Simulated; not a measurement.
**K3Ag (Pm-3m): convergence test of the k-point mesh**

How fine a k-point mesh does K3Ag (Pm-3m) need? Wanted for K3Ag (Pm-3m): a convergence test of the k-point mesh.

Computed with an electronic-structure code, driven from Python. Level of theory: DFT LDA, plane waves, PAW.

## Step 1: The structure

It takes space group Pm-3m (No. 221, cubic). The conventional cell has a = 5.778 Å, b = 5.778 Å, c = 5.778 Å, α = 90.00°, β = 90.00°, γ = 90.00°. Around K (site symmetry 4/mmm) lie 8 K at 4.09 Å and 4 Ag at 4.09 Å. Ag (site symmetry m-3m) has 12 K at 4.09 Å as nearest neighbours.

The script holds or builds the structure itself.

## Step 2: Script

Input file k3ag.py:

```python
# -*- coding: utf-8 -*-
"""Convergence of K3Ag with the k-point mesh."""

from dataclasses import dataclass

import dft as az
from ase import Atoms
import matplotlib.pyplot as plt


@dataclass
class Options:
    functional: str = "lda"
    sigma: float = 0.1


opts = Options()


def main():
    atoms = Atoms(
        ["K", "K", "K", "Ag"],
        scaled_positions=[
            (0.5, 0.0, 0.0),
            (0.0, 0.5, 0.0),
            (0.0, 0.0, 0.5),
            (0.5, 0.5, 0.5),
        ],
        cell=[
            (5.77775, 0.0, 0.0),
            (0.0, 5.77775, 0.0),
            (0.0, 0.0, 5.77775),
        ],
        pbc=True,
    )
    system = az.Crystal.from_ase(atoms)

    job = (
        system.calculation()
        .functional(opts.functional)
        .occupations(az.OccupationsMethod.FERMI_DIRAC, width=opts.sigma)
    )

    rows = []
    for value in [(2, 2, 2), (3, 3, 3), (4, 4, 4), (5, 5, 5)]:
        summary = job.kpoints(mesh=value).run(threads=1, pin="off").report
        rows.append((value, summary["free_energy_ev"] / len(summary["lattice"]["sites"]), summary["n_iterations"], summary["n_kpoints"]))

    print("        mesh   F/atom (eV)    iterations      k-points")
    for row in rows:
        print(f"{str(row[0]):>12s}  {row[1]:12.5f}  {row[2]:12d}  {row[3]:12d}")

    # the last row is the reference
    for row in rows[:-1]:
        shift = 1000 * (row[1] - rows[-1][1])
        print(f"{row[0]}: {shift:+.2f} meV/atom" + ("  (within 5 meV)" if abs(shift) < 5 else ""))
    plt.figure(figsize=(4.5, 3))
    plt.plot([str(row[0]) for row in rows], [1000 * (row[1] - rows[-1][1]) for row in rows], "o-")
    plt.xlabel("mesh")
    plt.ylabel("F - F(last) (meV/atom)")
    plt.tight_layout()
    plt.savefig("kconv.png", dpi=100)


if __name__ == "__main__":
    main()
```

## Step 3: The input behind the calls

The engine receives this input (first run):

```yaml
crystal:
  lattice:
    - [5.77775, 0.0, 0.0]
    - [0.0, 5.77775, 0.0]
    - [0.0, 0.0, 5.77775]
  atoms:
    - { symbol: K, position: [0.5, 0.0, 0.0] }
    - { symbol: K, position: [0.0, 0.5, 0.0] }
    - { symbol: K, position: [0.0, 0.0, 0.5] }
    - { symbol: Ag, position: [0.5, 0.5, 0.5] }
kpoints:
  mp_grid:
    grid: [2, 2, 2]
hamiltonian:
  xc: lda
scf:
  occupations:
    method: fermi_dirac
    width: 0.1
```

## Step 4: Launch

The run is started by

```console
$ python k3ag.py
```

Standard output:

```text
DeckWarning: basis.ecutwfc = 420 eV, auto-derived from the records' recommended cutoffs: set by K (normal level)
        mesh   F/atom (eV)    iterations      k-points
   (2, 2, 2)   -2986.52876             8             4
   (3, 3, 3)   -2986.50414             7             4
   (4, 4, 4)   -2986.51923             7            10
   (5, 5, 5)   -2986.52230             7            10
(2, 2, 2): -6.46 meV/atom
(3, 3, 3): +18.17 meV/atom
(4, 4, 4): +3.08 meV/atom  (within 5 meV)
```

(Warnings from the package without file and line.)

Wall time 14 s (1 thread of Arm Neoverse N1, shared host); peak memory 0.47 GiB.

## Step 5: What changed from run to run

The engine's inputs for the other runs:

Run 2, against run 1:

```diff
@@ -13 +13 @@
-    grid: [2, 2, 2]
+    grid: [3, 3, 3]
```

Run 3, against run 1:

```diff
@@ -13 +13 @@
-    grid: [2, 2, 2]
+    grid: [4, 4, 4]
```

Run 4, against run 1:

```diff
@@ -13 +13 @@
-    grid: [2, 2, 2]
+    grid: [5, 5, 5]
```

## Step 6: The engine's runs

One row for each of the 4 runs:

```
run     k mesh  energy from run 4 (meV/atom)  SCF cycles  CPU time (s)
  1  [2, 2, 2]                         -6.46           8           1.8
  2  [3, 3, 3]                         18.17           7           1.6
  3  [4, 4, 4]                          3.08           7           3.8
  4  [5, 5, 5]                          0.00           7           3.7
```

Energies are free energies F = E - TS of the smeared occupations. 

## Step 7: Results

| quantity | value |
| --- | --- |
| runs compared | 4 |
| last run but one, from the last | +3.08 meV/atom |
| within 5 meV/atom of the last run from | [4, 4, 4] |

**Reading.** From 4×4×4 on it stays within 5 meV an atom of the value at 5×5×5; the first row (2×2×2) is off by 6.5 meV and the last but one by 3.08 meV. That rests on few rows after larger swings, so the series isn't shown to be converged. This holds for F at a smearing of 0.1 eV; a narrower one needs a denser mesh. It goes up and down, since the sum over k-points isn't variational. This cell is a computed structure, which may not be the phase found in nature. Shifts are counted from the finest mesh, which is itself no proven limit.
